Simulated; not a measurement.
# La⁺ in [Xe] 5d2: an all-electron calculation

Wanted: eigenvalues, radial structure and energy terms of the lanthanum ion La+.

Program: a radial shooting solver on a logarithmic mesh, Libxc functionals. Level of theory: scalar-relativistic Kohn-Sham, LDA (Slater exchange, Perdew-Wang correlation), spin-polarised, spherical densities, point nucleus; open shells are filled with parallel spins first. These are calculated values, not measurements, unless marked.

## (1) The atom as given

- element: lanthanum (Z = 57)
- charge: +1
- electrons: 56
- configuration: [Xe] 5d2

Outer shells as boxes (Hund's rule):

La⁺
```
[Xe] core
5d [↑ ][↑ ][  ][  ][  ]
```

## (2) The calculation

The run's settings:

```text
Z 57
configuration [Xe] 5d2
relativity scalar-relativistic
functional lda,pw
spin polarised
nucleus point
c 137.035999084
```

**Question.** What will this run give?

The runs gave:

| quantity | value |
| --- | --- |
| total energy | -8486.6583 hartree |
| exchange-correlation share of it | 2.32 % |
| −T/E | 1.0575 |
| highest occupied level | 5d up, -7.734 eV |
| most extended occupied level | 5d up, <r> = 2.88 bohr |
| radius at density 0.001 e/bohr³ | 4.41 bohr |
| maxima of the radial density | 4 |
| ionisation energy, NIST | 11.185 (exp.) eV |

**Reading.** The radial density shows 4 maxima for 5 occupied principal shells; where shells overlap, one shows as a shoulder or not at all. Relativity lifts −T/E to 1.058. The top level binds by 7.734 eV, 69 % of the NIST ionisation energy of 11.185 eV; the potential of a semilocal functional falls off too fast, so its top eigenvalue is too shallow. Open shells are spherical and high-spin; term and fine-structure splittings are not resolved. Spin-orbit splitting is averaged out at the scalar-relativistic level.

**Sources of the measured values.**

NIST reports: ionisation energy of La⁺ 11.185 eV.

Time and hardware: the run behind this took 0.31 s on one thread (processor not recorded).
